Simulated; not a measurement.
# Ne⁺ in [He] 2s2 2p5: an all-electron calculation

What are the levels of the neon ion Ne+, how large are its shells, and how does its energy divide?

The numbers are computed with a radial shooting solver on a logarithmic mesh, Libxc functionals (non-relativistic Kohn-Sham, TPSS, spin-polarised, spherical densities, point nucleus; open shells are filled with parallel spins first), except any that are marked as measured or tabulated.

## Step 1: What is computed

```
element       : neon (Z = 10)
charge        : +1
electrons     : 9
configuration : [He] 2s2 2p5
```

The outer shells:

Ne⁺
```
[He] core
2s [↑↓]
2p [↑↓][↑↓][↑ ]
```

## Step 2: The run

Input:

```text
Z 10
configuration [He] 2s2 2p5
relativity non-relativistic
functional tpss,tpss
spin polarised
nucleus point
```

What does the calculation give?

As calculated:

| quantity | value |
| --- | --- |
| total energy | -128.16836 hartree |
| exchange-correlation share of it | 9.32 % |
| −T/E | 0.9979 |
| highest occupied level | 2p down, -31.281 eV |
| most extended occupied level | 2p down, <r> = 0.893 bohr |
| radius at density 0.001 e/bohr³ | 2.62 bohr |
| maxima of the radial density | 2 |
| ionisation energy, NIST | 40.963 (exp.) eV |

**Reading.** The radial density shows 2 maxima for 2 occupied principal shells. The ratio −T/E is 0.9979; for a non-relativistic Coulomb system it is 1 up to the kinetic part of correlation. Minus the highest eigenvalue, 31.281 eV, is 76 % of the tabulated ionisation energy (40.963 eV); the potential of a semilocal functional falls off too fast, so its top eigenvalue is too shallow. Open shells are spherical and high-spin; term and fine-structure splittings are not resolved.

**Sources of the measured values.**

From NIST: ionisation energy of Ne⁺ 40.963 eV.

Timing: the run behind this needed 0.17 s of wall time on one thread (processor not recorded).
